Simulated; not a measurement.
Geometry optimisation, DFT PBE, scalar-relativistic, plane waves, PAW.

input.yaml

```yaml
crystal:
  lattice:
    - [12.288568, 0.0, 0.0]
    - [0.0, 5.623456, 0.0]
    - [0.0, 0.0, 19.738594]
  atoms:
    - { symbol: Ga, position: [0.3556762, 0.4909819, 0.0803685] }
    - { symbol: Ga, position: [0.2428608, 0.9909819, 0.2065049] }
    - { symbol: Se, position: [0.4039444, 0.7635749, 0.1733489] }
    - { symbol: Se, position: [0.1945926, 0.2635749, 0.1135245] }
    - { symbol: Se, position: [0.0, 0.7408864, 0.0506622] }
    - { symbol: Ga, position: [0.8556762, 0.9909819, 0.0803685] }
    - { symbol: Ga, position: [0.7428608, 0.4909819, 0.2065049] }
    - { symbol: Se, position: [0.9039444, 0.2635749, 0.1733489] }
    - { symbol: Se, position: [0.6945926, 0.7635749, 0.1135245] }
    - { symbol: Se, position: [0.5, 0.2408864, 0.0506622] }
    - { symbol: Ga, position: [0.4542132, 0.4909819, 0.2659175] }
    - { symbol: Ga, position: [0.3413979, 0.9909819, 0.392054] }
    - { symbol: Se, position: [0.5024814, 0.7635749, 0.358898] }
    - { symbol: Se, position: [0.2931297, 0.2635749, 0.2990735] }
    - { symbol: Se, position: [0.098537, 0.7408864, 0.2362112] }
    - { symbol: Ga, position: [0.9542132, 0.9909819, 0.2659175] }
    - { symbol: Ga, position: [0.8413979, 0.4909819, 0.392054] }
    - { symbol: Se, position: [0.0024814, 0.2635749, 0.358898] }
    - { symbol: Se, position: [0.7931297, 0.7635749, 0.2990735] }
    - { symbol: Se, position: [0.598537, 0.2408864, 0.2362112] }
    - { symbol: C, position: [0.4150054, 0.378289, 0.3763487], spin: 1.0 }
    - { symbol: H, position: [0.4165744, 0.3864927, 0.4320771] }
magnetization:
  spin_polarized: true
basis:
  ecutwfc: 420.0
kpoints:
  mp_grid: { grid: [1, 2, 1] }
hamiltonian:
  xc: pbe
scf:
  occupations: { method: fermi_dirac, width: 0.02 }
  lower_state_search: "off"
relax:
  f_tol: 0.08
  max_steps: 25
  adjacent_minimum: "off"
  constraints: [{ sites: [0, 3, 4, 5, 8, 9] }]
output:
  write_density: true
  write_potential: true
  elf: true
  volumetric_format: npy
```

Run as:

```bash
$ dft run input.yaml --threads 4 --pin off --max-ram 10240MiB --backend cpu --events-out ev --progress --plain --runs-dir out
```

Q: Where does it end, and by what steps?

A: The run was cut off at its time limit. The force dipped under the threshold on the way, but the program's further checks kept it going. Limits of this set-up: coarse k mesh, thin slab, slab without dipole correction, a typed lattice constant that wasn't relaxed here. After 23 steps the energy has fallen by 4.115 eV; Ga17 moved furthest, 2.69 Å. Joined: Se15–Ga17 (4.63 → 2.63 Å).

```tsv
step	energy less start (eV)	largest force component (eV/Å)	accepted
0	0.0000	1.855	yes
1	-1.2565	1.765	yes
2	-1.9516	1.657	yes
3	-2.4236	1.492	yes
4	-2.7399	0.788	yes
5	-2.9704	0.762	yes
6	-3.1022	0.749	yes
7	-3.1511	0.266	yes
8	-3.1871	0.239	yes
9	-3.2340	0.279	yes
10	-3.2823	0.147	yes
11	-3.3251	0.163	yes
12	-3.3952	0.373	yes
13	-3.5518	0.374	yes
14	-3.6883	0.285	yes
15	-3.7679	0.222	yes
16	-3.8252	0.133	yes
17	-3.8858	0.135	yes
18	-3.9442	0.116	yes
19	-3.9900	0.092	yes
20	-4.0201	0.066	yes
21	-4.0504	0.109	yes
22	-4.0803	0.165	yes
23	-4.1145	0.207	yes
```

```xyz
22
Lattice="12.2886 0.0000 0.0000 0.0000 5.6235 0.0000 0.0000 0.0000 19.7386" Properties=species:S:1:pos:R:3
Ga 4.371 2.761 1.586
Ga 3.183 5.522 3.848
Se 5.304 4.520 3.181
Se 2.391 1.482 2.241
Se 0.000 4.166 1.000
Ga 10.515 5.573 1.586
Ga 9.321 3.021 4.104
Se 11.241 1.721 3.211
Se 8.536 4.294 2.241
Se 6.144 1.355 1.000
Ga 5.732 2.833 4.952
Ga 3.725 5.676 7.978
Se 5.381 3.427 7.436
Se 3.470 1.881 5.411
Se 1.176 4.199 4.227
Ga 11.835 5.869 5.048
Ga 12.682 3.502 6.637
Se 0.599 0.983 7.200
Se 10.250 4.266 6.045
Se 7.662 1.483 4.944
C 3.972 2.087 7.345
H 3.064 2.487 7.828
```

The run took 20 min on 4 threads of Arm Neoverse V2, on a shared host, peak memory 4 GiB.
